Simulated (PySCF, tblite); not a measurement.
**C5H15ClSi2: geometry, infrared bands, NMR shifts, electronic excitations and core binding energies**

What infrared bands, NMR shifts, electronic excitations and core binding energies should C5H15ClSi2 (`C[Si](C)(C)[Si](C)(C)Cl`) show?

Programs: tblite 0.8.0 and PySCF 2.14.0, with density-fitted response routines of our own. Each step states its level of theory. These are calculated values for one molecule in the gas phase, unless marked as measured. Atoms count from 0, in the outputs and in this text.

## Step 1: The molecule as given

23 atoms, charge 0, multiplicity 1; geometry from: force field or distance geometry start.

Bonds of the start (Å): C0–Si1 1.90, Si1–C2 1.92, Si1–C3 1.91, Si1–Si4 2.35, Si4–C5 1.90, Si4–C6 1.91, Si4–Cl7 2.06, C0–H8 1.08, C0–H9 1.08, C0–H10 1.10, C2–H11 1.08, C2–H12 1.10, C2–H13 1.08, C3–H14 1.09, C3–H15 1.07, C3–H16 1.10, C5–H17 1.09, C5–H18 1.09, C5–H19 1.08, C6–H20 1.08, C6–H21 1.09, C6–H22 1.08.

## Step 2: Geometry optimisation with GFN2-xTB

What the job is given:

```
{"job": {"kind": "relax", "xc": "GFN2-xTB", "basis": "xTB"}, "charge": 0, "multiplicity": 1}
C     -1.692500     1.396400    -1.204500
Si    -0.978000    -0.008400    -0.148800
C     -1.439500     0.355300     1.678400
C     -1.791200    -1.659400    -0.652600
Si     1.354700    -0.117700    -0.394900
C      2.188100    -1.509200     0.601200
C      2.235400     1.528800     0.029600
Cl     1.836700    -0.497700    -2.365600
H     -1.469100     1.256600    -2.255200
H     -1.292600     2.358800    -0.904100
H     -2.784200     1.461300    -1.105300
H     -1.092500    -0.411300     2.354900
H     -2.532200     0.418300     1.800100
H     -1.032000     1.307400     2.000300
H     -2.873300    -1.636400    -0.521400
H     -1.584100    -1.895200    -1.672500
H     -1.412100    -2.489400    -0.043800
H      3.245200    -1.607800     0.352400
H      2.124400    -1.316300     1.676600
H      1.732700    -2.469400     0.418300
H      3.311300     1.452700    -0.062100
H      2.018600     1.826500     1.056600
H      1.911900     2.337000    -0.607300
```

On the command line:

```bash
$ OMP_NUM_THREADS=1 python probes_run.py task.json out
```

This one command runs all jobs of the session in turn.

**Question.** This job is followed by: GFN2-xTB harmonic vibrations, gas phase; PBE0-D3(BJ)/def2-SVP geometry optimisation, gas phase; GIAO PBE0/pcSseg-1 NMR shielding, non-relativistic, gas phase; TDDFT CAM-B3LYP/def2-SVPD, vertical, gas phase, core orbitals frozen in the response; GIAO WP04/pcSseg-1 NMR shielding, non-relativistic, gas phase; delta-SCF UKS SCAN, pcX-2 on the ionised atom, pcseg-1 elsewhere, spin-free X2C. What will the session give for the following? strongest single infrared mode (GFN2-xTB); zero-point energy (GFN2-xTB); point group; rotational constants (main isotopes); ¹³C shifts against TMS (PBE0/pcSseg-1, means over atoms taken as alike); ¹H shifts against TMS (PBE0/pcSseg-1, means over atoms taken as alike); ²⁹Si shifts against TMS (PBE0/pcSseg-1); ³⁵Cl shifts against HCl (PBE0/pcSseg-1); lowest singlet (CAM-B3LYP/def2-SVPD); brightest single state of those computed; lowest triplet; vertical ionisation energy (ΔSCF); C1s binding energies, SCAN/pcX-2; Si1s binding energies, SCAN/pcX-2; Si2p binding energies, SCAN/pcX-2; Cl1s binding energies, SCAN/pcX-2; Cl2p binding energies, SCAN/pcX-2; range of the shift of Cl7.

The runs gave:

| quantity | value |
| --- | --- |
| strongest single infrared mode (GFN2-xTB) | 826 cm⁻¹, 277 km/mol |
| zero-point energy (GFN2-xTB) | 117.0 kcal/mol |
| point group | Cs |
| rotational constants (main isotopes) | 1.34, 0.82, 0.75 GHz |
| ¹³C shifts against TMS (PBE0/pcSseg-1, means over atoms taken as alike) | 2.5, -3.4 ppm |
| ¹H shifts against TMS (PBE0/pcSseg-1, means over atoms taken as alike) | 0.38, 0.13 ppm |
| ²⁹Si shifts against TMS (PBE0/pcSseg-1) | 35.0, -19.0 ppm |
| ³⁵Cl shifts against HCl (PBE0/pcSseg-1) | -20 ppm |
| measured, and computed on the same scale | Si4 δ 22.9, 35.0; Si1 δ -18.2, -19.0 ppm |
| lowest singlet (CAM-B3LYP/def2-SVPD) | 6.49 eV (191 nm), f = 0.057 |
| brightest single state of those computed | state 5, 7.74 eV, f = 0.175 |
| lowest triplet | 5.74 eV |
| vertical ionisation energy (ΔSCF) | 9.00 eV |
| C1s binding energies, SCAN/pcX-2 | C5 290.09, C0 289.83 eV |
| Si1s binding energies, SCAN/pcX-2 | Si4 1846.32, Si1 1845.41 eV |
| Si2p binding energies, SCAN/pcX-2 | Si4 106.71, Si1 105.86 eV |
| Cl1s binding energies, SCAN/pcX-2 | Cl7 2827.62 eV |
| Cl2p binding energies, SCAN/pcX-2 | Cl7 205.60 eV |
| range of the shift of Cl7 | -54 to -20 ppm |

What this shows: No mode is imaginary among the 63: a minimum at this level. The strongest single mode, at 826 cm⁻¹, is spread over several atoms, H21, H18, H17, H20 among them. Unscaled tight-binding wavenumbers are off by several per cent, some by more. Its intensities can rank the bands wrongly. The optimisation took 8 steps and gained 0.171 eV; among the close pairs (by a distance rule), Si4–Cl7 changed most, from 2.059 to 2.112 Å (PBE0/def2-SVP). No frequency check was run at this level, so the end point may be a saddle. At PBE0/pcSseg-1: Shielding is most anisotropic at Cl7 (span 94 ppm, paramagnetic term -187 ppm). Vibration, temperature and solvent are missing from the calculation, and it holds one conformer, so part of the miss against the measured shifts is not the functional's. The first singlet state (HOMO→LUMO+1 0.63, HOMO→LUMO 0.25) lies at 6.49 eV and is bright; of the 10 states computed, the strongest absorption comes from state 5 at 7.74 eV. The lowest triplet lies 0.75 eV below the lowest singlet (triplets in Tamm-Dancoff, singlets in full TDDFT). ΔSCF puts the ionisation energy at 9.00 eV, 0.55 eV above −ε(HOMO). C5 (methyl carbon bonded to Si) binds its C1s electron 0.26 eV more tightly than C0 (methyl carbon bonded to Si). Si4 (silicon bonded to 2 C, Cl, Si) binds its Si2p electron 0.85 eV more tightly than Si1 (silicon bonded to 3 C, Si). Across the 2 runs the shift of Cl7 moves most, between -54 (WP04/pcSseg-1) and -20 ppm (PBE0/pcSseg-1). Most of that comes from the computed reference, not from the atom's own shielding.

**Sources of the measured values.**

From U. Herzog, Habilitationsschrift, TU Bergakademie Freiberg, 2002/2003, for a solution: ²⁹Si shift of Si4 against TMS 22.9 ppm; ²⁹Si shift of Si1 against TMS -18.2 ppm.

Timing (inputs of 23 atoms), wall time on one thread of Arm Neoverse V2: PBE0/pcSseg-1 NMR shielding in PySCF, 42 s; WP04/pcSseg-1 NMR shielding in PySCF, 43 s; TDDFT CAM-B3LYP/def2-SVPD in PySCF, 3.1 min; PBE0-D3(BJ)/def2-SVP geometry optimisation in PySCF, 3.2 min. The times give a sense of scale, and aren't a controlled comparison. The hosts were shared, so the times are rough.
